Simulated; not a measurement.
# GaP: lattice vibrations and screening, part 3 of 4

This session takes GaP and sets out to find the equilibrium cell, relax to small forces and stress and compute the phonons at Γ and, if it has a gap, its response to an electric field.

DFT PBE, scalar-relativistic, plane waves, PAW. The steps go on from the part before.

### 4 A stricter relaxation

Response functions are second derivatives at a minimum, so forces and stress are first brought close to zero on the mesh and occupations that the response runs use.

The input, input.yaml:

```yaml
crystal:
  lattice:
    - [3.8873977869, 0.0, 0.0]
    - [-1.9436988934, 3.366585238, 0.0]
    - [0.0, 0.0, 6.3982625193]
  atoms:
    - { symbol: Ga, position: [0.6666666667, 0.3333333333, 0.4999280359] }
    - { symbol: Ga, position: [0.3333333333, 0.6666666667, -7.19641e-05] }
    - { symbol: P, position: [0.6666666667, 0.3333333333, 0.8740719641] }
    - { symbol: P, position: [0.3333333333, 0.6666666667, 0.3740719641] }
basis:
  ecutwfc: 240.0
kpoints:
  mp_grid: { grid: [9, 9, 4] }
hamiltonian:
  xc: pbe
scf:
  occupations: { method: fixed }
output:
  forces: true
  stress: true
  eigenvalues: true
  write_density: true
  write_potential: true
  elf: true
  volumetric_format: npy
relax:
  adjacent_minimum: "off"
  f_tol: 0.001
  max_steps: 60
  cell: { stress_tol: 0.01 }
```

Command:

```sh
$ dft run input.yaml --threads 1 --pin off --max-ram 2560MiB --backend cpu --events-out ev --progress --plain --runs-dir out
```

What it wrote:

```text
Warning: basis.ecutwfc = 240 eV is below the records' recommended 420 eV, and the density's cutoff is lower with it unless basis.ecutrho_ratio is high enough to keep the records' density cutoff: compare with a run at a higher cutoff
Warning: RAYON_NUM_THREADS=1 ignored (pool sized by the plan → 1); use --threads N
Engine: dft, x86_64-unknown-linux-gnu
Pseudopotentials: kind: paw
Pseudopotential: Ga, paw, valence charge 13, recommended cutoff 420 eV (normal), Ga.paw
Pseudopotential: P, paw, valence charge 5, recommended cutoff 420 eV (normal), P.paw
Functional definition: PBE
  parameter kappa = 0.804
  parameter beta = 0.06672455060314922
  exchange = pbe_x(kappa = kappa, mu = beta*pi^2/3)
  correlation = pbe_c(beta = beta)
Crystal: 4 atoms, lattice volume = 83.736 Å³
Basis set: ecut = 240 eV, 701 PW (Γ), exchange–correlation on 40×40×72 points (8 copies of the dense FFT grid, shifted against one another)
Bands: 22, of which v1, the nominal top of the filled ones, is band 18 counted from 1 (17 counted from 0)
Symmetry: 12 space group operations
Space group: P63mc (ITA 186), of the structure as read, at distance tolerance 4.4e-5 Å
k-points: 36 of 324 (time reversal used)
Non-local potential: Ga, projectors of the file, l = 0: 2, l = 1: 2, l = 2: 3, l = 3: 1
Non-local potential: P, projectors of the file, l = 0: 2, l = 1: 2, l = 2: 2
PAW form: soft (Blöchl's): semilocal exchange-correlation on the pseudo side does not see the compensation charge
PAW one-centre angular grid: Ga, 590 points (default); XC on 64 Gauss nodes
PAW one-centre angular grid: P, 110 points (default); XC on 64 Gauss nodes
Initial density: superposition of atomic densities (neutral atoms: chi_scale 0, normalization atom), corrected by the library's trained network
Initial wavefunctions: pseudopotential atomic-orbital guess
Functional: x = pbe(κ = 0.804, μ = 0.2195149727645171), c = pbe(β = 0.06672455060314922)
SCF iter   1: F=—  HF=-9075.454478 eV  |F-HF|=—  |Δ(HF+E_count)|=         —  Δρ=1.18e-2  dr2=4.77e-2  ethr=1.77e-3  ⟨swp⟩=5.3  Hψ=3113  notcnv=0  defer=58
preconditioner: auto → Resta (q_TF=auto, 2.370 Å⁻¹)  ε∞=4.1  [insulator: Δε(μ)=1.252 eV  Ē_g=13.763 eV  n_scr=22 (ndim 8)  ℏωp=24.3 eV  f_vac=0.036  ε∞_Penn≈4.1]
SCF iter   2: F=—  HF=-9074.874033 eV  |F-HF|=—  |Δ(HF+E_count)|=   5.80e-1  Δρ=1.31e-2  dr2=9.74e-2  ethr=1.32e-4  ⟨swp⟩=3.9  Hψ=2430  notcnv=0  defer=69
SCF iter   3: F=—  HF=-9074.866724 eV  |F-HF|=—  |Δ(HF+E_count)|=   7.31e-3  Δρ=6.64e-3  dr2=2.13e-2  ethr=1.32e-4  ⟨swp⟩=2.0  Hψ=1082  notcnv=0  defer=70
SCF iter   4: F=—  HF=-9074.857404 eV  |F-HF|=—  |Δ(HF+E_count)|=   9.32e-3  Δρ=4.76e-4  dr2=1.21e-4  ethr=5.92e-5  ⟨swp⟩=2.6  Hψ=1112  notcnv=0  defer=70
SCF iter   5: F=—  HF=-9074.857600 eV  |F-HF|=—  |Δ(HF+E_count)|=   1.96e-4  Δρ=1.82e-4  dr2=1.10e-5  ethr=3.37e-7  ⟨swp⟩=2.0  Hψ=1514  notcnv=0  defer=70
SCF iter   6: F=—  HF=-9074.857539 eV  |F-HF|=—  |Δ(HF+E_count)|=   6.04e-5  Δρ=1.87e-5  dr2=3.05e-7  ethr=3.06e-8  ⟨swp⟩=2.0  Hψ=1365  notcnv=0  defer=65
SCF iter   7: F=-9074.857540 eV  HF=-9074.857540 eV  |F-HF|=3.54e-8  |Δ(HF+E_count)|=   3.40e-7  Δρ=4.46e-6  dr2=2.44e-8  ethr=2.78e-10  ⟨swp⟩=12.8  Hψ=5903  notcnv=0
SCF 1 converged in 7 iterations: F = -9074.857540 eV  dr2 = 2.44e-8
relax step   1: F+E_penalty+E_count = -9074.85753981 eV  Δ(F+E_penalty+E_count) = +0.000e0 eV  max|allowed force component| = 5.889e-5 eV/Å  Δτ_max = 0.0000 Å  P = +0.043 GPa  Ω = 83.736 Å³  (7 SCF iters, dr2 threshold 1.00e-7 eV, accepted)
Crystal: 4 atoms, lattice volume = 83.770 Å³
Initial density: handed on by an earlier stage of this run
Initial wavefunctions: those handed on with the density
iter 1 solved again at ethr=2.40e-9 eV; its pass at ethr=3.10e-3 eV (dr2=8.65e-7 eV) is discarded
SCF iter   1: F=—  HF=-9074.846820 eV  |F-HF|=—  |Δ(HF+E_count)|=         —  Δρ=4.33e-5  dr2=9.94e-7  ethr=2.40e-9  ⟨swp⟩=2.0  Hψ=3647  notcnv=0
preconditioner: auto → Resta (q_TF=auto, 2.370 Å⁻¹)  ε∞=3.8  [insulator: Δε(μ)=1.270 eV  Ē_g=14.571 eV  n_scr=22 (ndim 8)  ℏωp=24.3 eV  f_vac=0.035  ε∞_Penn≈3.8]
SCF iter   2: F=—  HF=-9074.846744 eV  |F-HF|=—  |Δ(HF+E_count)|=   7.61e-5  Δρ=2.15e-5  dr2=3.24e-7  ethr=2.40e-9  ⟨swp⟩=2.0  Hψ=1440  notcnv=0
SCF iter   3: F=—  HF=-9074.846744 eV  |F-HF|=—  |Δ(HF+E_count)|=   2.55e-8  Δρ=1.19e-5  dr2=7.89e-8  ethr=8.99e-10  ⟨swp⟩=2.2  Hψ=981  notcnv=0
SCF iter   4: F=-9074.846744 eV  HF=-9074.846744 eV  |F-HF|=2.85e-9  |Δ(HF+E_count)|=   7.08e-9  Δρ=1.56e-6  dr2=2.57e-9  ethr=1.45e-11  ⟨swp⟩=8.6  Hψ=5896  notcnv=0
SCF 2 converged in 4 iterations: F = -9074.846744 eV  dr2 = 2.57e-9
relax step   2: F+E_penalty+E_count = -9074.84674412 eV  Δ(F+E_penalty+E_count) = +1.080e-2 eV  max|allowed force component| = 2.621e-4 eV/Å  Δτ_max = 0.0001 Å  P = -0.089 GPa  Ω = 83.770 Å³  energy of the carried Pulay correction = -1.079e-2 eV  (4 SCF iters, dr2 threshold 5.23e-9 eV, rejected (line search))
Crystal: 4 atoms, lattice volume = 83.747 Å³
iter 1 solved again at ethr=9.05e-10 eV; its pass at ethr=3.10e-3 eV (dr2=3.26e-7 eV) is discarded
SCF iter   1: F=—  HF=-9074.854082 eV  |F-HF|=—  |Δ(HF+E_count)|=         —  Δρ=2.76e-5  dr2=3.83e-7  ethr=9.05e-10  ⟨swp⟩=2.0  Hψ=3664  notcnv=0
preconditioner: auto → Resta (q_TF=auto, 2.370 Å⁻¹)  ε∞=3.8  [insulator: Δε(μ)=1.271 eV  Ē_g=14.575 eV  n_scr=22 (ndim 8)  ℏωp=24.3 eV  f_vac=0.034  ε∞_Penn≈3.8]
SCF iter   2: F=—  HF=-9074.854007 eV  |F-HF|=—  |Δ(HF+E_count)|=   7.47e-5  Δρ=1.47e-5  dr2=1.66e-7  ethr=9.05e-10  ⟨swp⟩=2.0  Hψ=1440  notcnv=0
SCF iter   3: F=—  HF=-9074.854007 eV  |F-HF|=—  |Δ(HF+E_count)|=   1.36e-9  Δρ=7.98e-6  dr2=3.41e-8  ethr=4.61e-10  ⟨swp⟩=2.0  Hψ=988  notcnv=0
SCF iter   4: F=—  HF=-9074.854007 eV  |F-HF|=—  |Δ(HF+E_count)|=   1.31e-9  Δρ=1.07e-6  dr2=1.08e-9  ethr=9.47e-11  ⟨swp⟩=2.1  Hψ=895  notcnv=0
SCF iter   5: F=—  HF=-9074.854007 eV  |F-HF|=—  |Δ(HF+E_count)|=  7.62e-10  Δρ=4.00e-7  dr2=1.80e-10  ethr=2.99e-12  ⟨swp⟩=2.4  Hψ=1307  notcnv=0
SCF iter   6: F=—  HF=-9074.854007 eV  |F-HF|=—  |Δ(HF+E_count)|=  2.76e-10  Δρ=8.19e-8  dr2=8.54e-12  ethr=1.00e-12  ⟨swp⟩=2.0  Hψ=1011  notcnv=0
SCF iter   7: F=-9074.854007 eV  HF=-9074.854007 eV  |F-HF|=0.00e0  |Δ(HF+E_count)|=  1.64e-11  Δρ=1.60e-8  dr2=2.10e-13  ethr=1.00e-12  ⟨swp⟩=7.5  Hψ=4119  notcnv=0
SCF 3 converged in 7 iterations: F = -9074.854007 eV  dr2 = 2.10e-13
relax step   3: F+E_penalty+E_count = -9074.85400727 eV  Δ(F+E_penalty+E_count) = +3.533e-3 eV  max|allowed force component| = 1.188e-5 eV/Å  Δτ_max = 0.0000 Å  P = +0.000 GPa  Ω = 83.747 Å³  energy of the carried Pulay correction = -3.534e-3 eV  (7 SCF iters, accepted)
[... from here on, the SCF cycles and remarks between the steps are left out ...]
relax step   4: F+E_penalty+E_count = -9074.85676478 eV  Δ(F+E_penalty+E_count) = -2.758e-3 eV  max|allowed force component| = 7.379e-5 eV/Å  Δτ_max = 0.0000 Å  P = +0.038 GPa  Ω = 83.747 Å³  stress off target by 3.79e-2 GPa  SCF on the basis re-selected at this cell (its energy is not comparable with the rows above)  (6 SCF iters)
relax step   5: F+E_penalty+E_count = -9074.85370817 eV  Δ(F+E_penalty+E_count) = +3.057e-3 eV  max|allowed force component| = 4.403e-5 eV/Å  Δτ_max = 0.0000 Å  P = +0.010 GPa  Ω = 83.757 Å³  energy of the carried Pulay correction = -3.058e-3 eV  (4 SCF iters, dr2 threshold 3.59e-9 eV, accepted)
relax step   6: F+E_penalty+E_count = -9074.85276242 eV  Δ(F+E_penalty+E_count) = +9.458e-4 eV  max|allowed force component| = 7.250e-5 eV/Å  Δτ_max = 0.0000 Å  P = +0.002 GPa  Ω = 83.760 Å³  energy of the carried Pulay correction = -4.004e-3 eV  (4 SCF iters, dr2 threshold 2.61e-10 eV, accepted)
relax step   7: F+E_penalty+E_count = -9074.86370743 eV  Δ(F+E_penalty+E_count) = -1.095e-2 eV  max|allowed force component| = 9.704e-5 eV/Å  Δτ_max = 0.0000 Å  P = +0.018 GPa  Ω = 83.760 Å³  stress off target by 2.19e-2 GPa  SCF on the basis re-selected at this cell (its energy is not comparable with the rows above)  (6 SCF iters)
relax step   8: F+E_penalty+E_count = -9074.86199821 eV  Δ(F+E_penalty+E_count) = +1.709e-3 eV  max|allowed force component| = 1.518e-4 eV/Å  Δτ_max = 0.0000 Å  P = +0.003 GPa  Ω = 83.765 Å³  energy of the carried Pulay correction = -1.710e-3 eV  (4 SCF iters, dr2 threshold 1.20e-9 eV, accepted)
relax step   9: F+E_penalty+E_count = -9074.86199821 eV  Δ(F+E_penalty+E_count) = -1.091e-11 eV  max|allowed force component| = 1.514e-4 eV/Å  Δτ_max = 0.0000 Å  P = +0.017 GPa  Ω = 83.765 Å³  stress off target by 2.03e-2 GPa  SCF on the basis re-selected at this cell (its energy is not comparable with the rows above)  (5 SCF iters)
relax step  10: F+E_penalty+E_count = -9074.86038971 eV  Δ(F+E_penalty+E_count) = +1.609e-3 eV  max|allowed force component| = 2.085e-4 eV/Å  Δτ_max = 0.0000 Å  P = +0.002 GPa  Ω = 83.770 Å³  energy of the carried Pulay correction = -1.609e-3 eV  (4 SCF iters, dr2 threshold 1.03e-9 eV, accepted)
relax step  11: F+E_penalty+E_count = -9074.86038971 eV  Δ(F+E_penalty+E_count) = +0.000e0 eV  max|allowed force component| = 2.082e-4 eV/Å  Δτ_max = 0.0000 Å  P = +0.016 GPa  Ω = 83.770 Å³  stress off target by 1.80e-2 GPa  SCF on the basis re-selected at this cell (its energy is not comparable with the rows above)  (5 SCF iters)
relax step  12: F+E_penalty+E_count = -9074.85855066 eV  Δ(F+E_penalty+E_count) = +1.839e-3 eV  max|allowed force component| = 1.303e-5 eV/Å  Δτ_max = 0.0000 Å  P = -0.001 GPa  Ω = 83.776 Å³  energy of the carried Pulay correction = -1.839e-3 eV  (4 SCF iters, dr2 threshold 8.08e-10 eV, accepted)
iter 1 solved again at ethr=7.10e-8 eV; its pass at ethr=3.10e-3 eV (dr2=2.56e-5 eV) is discarded
SCF iter   1: F=—  HF=-9074.863994 eV  |F-HF|=—  |Δ(HF+E_count)|=         —  Δρ=2.03e-5  dr2=1.33e-7  ethr=7.10e-8  ⟨swp⟩=4.1  Hψ=5589  notcnv=0  defer=70
SCF iter   2: F=—  HF=-9074.863925 eV  |F-HF|=—  |Δ(HF+E_count)|=   6.93e-5  Δρ=1.04e-5  dr2=6.31e-8  ethr=3.69e-10  ⟨swp⟩=2.6  Hψ=1500  notcnv=0  defer=67
SCF iter   3: F=—  HF=-9074.863925 eV  |F-HF|=—  |Δ(HF+E_count)|=   3.39e-9  Δρ=5.60e-6  dr2=1.49e-8  ethr=1.75e-10  ⟨swp⟩=2.1  Hψ=960  notcnv=0  defer=67
SCF iter   4: F=—  HF=-9074.863925 eV  |F-HF|=—  |Δ(HF+E_count)|=   4.04e-9  Δρ=4.43e-7  dr2=1.31e-10  ethr=4.15e-11  ⟨swp⟩=2.4  Hψ=1019  notcnv=0  defer=67
SCF iter   5: F=—  HF=-9074.863925 eV  |F-HF|=—  |Δ(HF+E_count)|=  3.82e-11  Δρ=1.58e-7  dr2=1.25e-11  ethr=1.00e-12  ⟨swp⟩=2.9  Hψ=1496  notcnv=0  defer=67
SCF iter   6: F=-9074.863925 eV  HF=-9074.863925 eV  |F-HF|=3.64e-12  |Δ(HF+E_count)|=  1.46e-11  Δρ=2.15e-8  dr2=5.04e-13  ethr=1.00e-12  ⟨swp⟩=9.9  Hψ=4292  notcnv=0
SCF 13 converged in 6 iterations: F = -9074.863925 eV  dr2 = 5.04e-13
relax step  13: F+E_penalty+E_count = -9074.86392463 eV  Δ(F+E_penalty+E_count) = -5.374e-3 eV  max|allowed force component| = 9.801e-5 eV/Å  Δτ_max = 0.0000 Å  P = -0.002 GPa  Ω = 83.776 Å³  stress off target by 3.29e-3 GPa  SCF on the basis re-selected at this cell (its energy is not comparable with the rows above)  (6 SCF iters)
basis re-selected at this cell: Δ(F+E_penalty+E_count) = -5.374e-3 eV, ΔP = -0.001 GPa vs the last step (what re-selecting the basis moved, of the pressure what is left beyond the Pulay correction that the steps carried, after the strain that the cell walked since its last selection, with what the two solves' SCF thresholds leave and, on support functions, any second-order correction that the steps lacked; it is no measure of the basis error at this ecutwfc). This SCF's stress stands 3.29e-3 GPa from its target on what of the cell is left free (relax.cell.stress_tol is 1.00e-2 GPa) and its largest allowed force component is 9.80e-5 eV/Å (relax.f_tol is 1.00e-3 eV/Å): within both
SCF converged after 6 iterations
Free energy (F): -9074.863925 eV
Harris-Foulkes:  -9074.863925 eV  (|F-HF|=3.64e-12)
Internal energy: -9074.863925 eV  (E = F + TS)
E sigma→0 (E₀):  -9074.863925 eV
Fermi energy:    6.718248 eV
--- Per-component energies (eV) ---
  E_band       = -157.410773
  E_kinetic    = 372.548327
  E_local      = -4468.074607  (includes V_loc(G=0)·N_el)
  E_nonlocal   = 960.520418
  E_hartree    = 2070.606854
  E_xc         = -259.810650
  E_vxc        = -235.724157  (∫ρ·V_xc dr)
  E_paw        = -5157.574149  (= ΣΔE_a)
  E_vpaw       = -927.818778  (= ΣTr[D̂ρ^β])
  E_aug_tail   = -0.075701  (compensation charges beyond the density's cutoff)
  E_ewald      = -2593.004416
  E_smearing   = -0.000000  (= −TS)
  E_closure    = 0.000000  (closes the sum)
  Σ components = -9074.863925   (vs F -9074.863925, Δ=0.00e0)
--- Forces (eV/Å), atoms counted from 1 ---
  atom   1  Ga    -0.00000000     0.00000000     0.00009831
  atom   2  Ga     0.00000000    -0.00000000     0.00009831
  atom   3  P     -0.00000000     0.00000000    -0.00009772
  atom   4  P      0.00000000    -0.00000000    -0.00009772
  max |Σ_I F_I| component: 1.18e-6 eV/Å
--- Stress (GPa, compression-positive) ---
       -0.003291       0.000000       0.000000
       -0.000000      -0.003291       0.000000
        0.000000       0.000000       0.001136
  P = ⅓ Tr σ = -0.0018 GPa (-0.018 kbar)
--- Band table (eV; the first three rows and the last of 36) ---
  k-point 0: bands = ["-9.2325", "-9.2104", "-9.2104", "-9.2036", "-9.2036", "-9.1992", "-9.1431", "-9.1431", "-9.1355", "-9.1355", "-5.5727", "-3.6702", "0.1702", "5.5290", "5.5290", "6.5564", "6.7182", "6.7182", "7.9877", "8.3562", "10.4187", "10.4187"]
  k-point 1: bands = ["-9.2827", "-9.2107", "-9.2107", "-9.1960", "-9.1960", "-9.1751", "-9.1391", "-9.1391", "-9.1155", "-9.1155", "-5.3831", "-4.1171", "0.9838", "4.9576", "5.6698", "5.6698", "6.5014", "6.5014", "8.1928", "9.2564", "10.6277", "10.6277"]
  k-point 2: bands = ["-9.1961", "-9.1961", "-9.1932", "-9.1932", "-9.1932", "-9.1932", "-9.1093", "-9.1093", "-9.1093", "-9.1093", "-4.8494", "-4.8494", "2.8041", "2.8041", "6.0487", "6.0487", "6.0487", "6.0487", "8.7733", "8.7733", "11.1751", "11.1751"]
  k-point 35: bands = ["-9.3273", "-9.3273", "-9.2698", "-9.2698", "-9.2576", "-9.2576", "-9.2115", "-9.2115", "-9.2109", "-9.2109", "-2.9911", "-2.9911", "0.1721", "0.1721", "2.9394", "2.9394", "5.0533", "5.0533", "9.1696", "9.1696", "11.5914", "11.5914"]
--- Relaxed structure (8 steps of the walk, 7 accepted, 5 SCFs on fresh bases) ---
  F+E_penalty+E_count = -9074.86392463 eV   max|allowed force component| = 9.801e-5 eV/Å   (the final SCF, on the basis selected at the relaxed cell)
  cell:  # Å, volume = 83.7762 Å³
    - [3.888190860514398, -2.8873397473876347e-11, 1.82539969928666e-33]
    - [-1.944095430232194, 3.3672720599823824, 2.2489851737008114e-33]
    - [3.004422783369777e-33, 7.511056958424442e-33, 6.398744467489313]
  atoms:
    - { symbol: Ga, position: [0.6666666666666666, 0.33333333333333326, 0.4999162265668644] }
    - { symbol: Ga, position: [0.3333333333333333, 0.6666666666666666, -8.377343313556917e-5] }
    - { symbol: P, position: [0.6666666666666666, 0.33333333333333326, 0.8740837734331356] }
    - { symbol: P, position: [0.3333333333333333, 0.6666666666666666, 0.3740837734331357] }
```

It took 22 s on 1 thread of Intel Xeon 6975P-C (Granite Rapids), shared host; peak memory 0.41 GiB.

Step by step:

```
step  energy from step 1 (eV/cell)  largest force component (eV/Å)  pressure (GPa)  volume (Å³)
   1                        0.0000                          0.0001            0.04        83.74
   2                        0.0108                          0.0003           -0.09        83.77
   3                        0.0035                          0.0000            0.00        83.75
   4                        0.0008                          0.0001            0.04        83.75
   5                        0.0038                          0.0000            0.01        83.76
   6                        0.0048                          0.0001            0.00        83.76
   7                       -0.0062                          0.0001            0.02        83.76
   8                       -0.0045                          0.0002            0.00        83.77
   9                       -0.0045                          0.0002            0.02        83.77
  10                       -0.0028                          0.0002            0.00        83.77
  11                       -0.0028                          0.0002            0.02        83.77
  12                       -0.0010                          0.0000            0.00        83.78
  13                       -0.0064                          0.0001            0.00        83.78
```

Step 1 is the start. Steps 4, 7, 9, 11, 13 each repeat the geometry before them on a plane-wave basis chosen anew, so the energy can jump there without any move. Step 2 was tried and not accepted. The walk judges its steps with a correction for the finite basis (Pulay term) that this column leaves out, so accepted steps can climb here and lower ones be refused. The cutoff lies under the recommended one, as the log warns, so the cell and pressures carry a basis error.

|  | before | after | change |
| --- | --- | --- | --- |
| a (Å) | 3.887 | 3.888 | 0.0 % |
| b (Å) | 3.887 | 3.888 | 0.0 % |
| c (Å) | 6.398 | 6.399 | 0.0 % |
| volume (Å³/atom) | 20.93 | 20.94 | 0.0 % |
| shortest distance (Å) | 2.384 | 2.385 | 0.0 % |
| space group (0.01 Å) | P6_3mc | P6_3mc | same |

Forces and stress were held to the start's 12 operations: a distortion of lower symmetry was not tested.

Density in a lattice plane of the grid's cell (edges 3.89 and 6.40 Å, at 0.333 of the third edge), which holds Ga and P.

Ten even steps from '0' (0.03 e/Å³) to '9' (42.26 e/Å³):
```
00000000000000
00000000000000
00000000000000
00000000000000
00000000000000
00000000000000
00000000000000
00000000000000
00000000132000
00000000397100
00000000132000
00000000000000
00000000000000
00000000000000
00000000000000
00000000000000
00000000000000
00000000000000
00000000000000
00000000000000
```
Columns run along the first of these edges and rows up along the second, over one cell in 14 and 20 even steps from the bottom left corner. Atoms in the plane (fractional): Ga at (0.67, 0.50), P at (0.67, 0.87).

ELF in the same plane.

Values, 12 rows by 8 columns:
```
0.71 0.31 0.41 0.79 0.80 0.05 0.18 0.85
0.57 0.21 0.30 0.68 0.68 0.04 0.12 0.76
0.33 0.06 0.09 0.48 0.79 0.90 0.89 0.70
0.12 0.03 0.04 0.25 0.58 0.53 0.54 0.51
0.27 0.15 0.16 0.26 0.24 0.12 0.17 0.21
0.55 0.53 0.54 0.38 0.18 0.13 0.03 0.23
0.71 0.67 0.68 0.60 0.25 0.13 0.17 0.28
0.57 0.61 0.61 0.55 0.35 0.19 0.20 0.45
0.33 0.48 0.45 0.26 0.09 0.07 0.07 0.12
0.12 0.26 0.23 0.09 0.04 0.03 0.03 0.05
0.27 0.23 0.24 0.28 0.35 0.43 0.42 0.32
0.55 0.22 0.27 0.66 0.79 0.72 0.76 0.76
```
Columns run along the first of these edges and rows up along the second, over one cell in 8 and 12 even steps from the bottom left corner. Atoms in the plane (fractional): Ga at (0.67, 0.50), P at (0.67, 0.87).

Both are smooth fields of the valence electrons: close to the nuclei they are not physical.

The highest ELF values outside the cores: 0.92 on the P–Ga line, 0.8 Å from P.

(Part 3 of 4 ends here.)
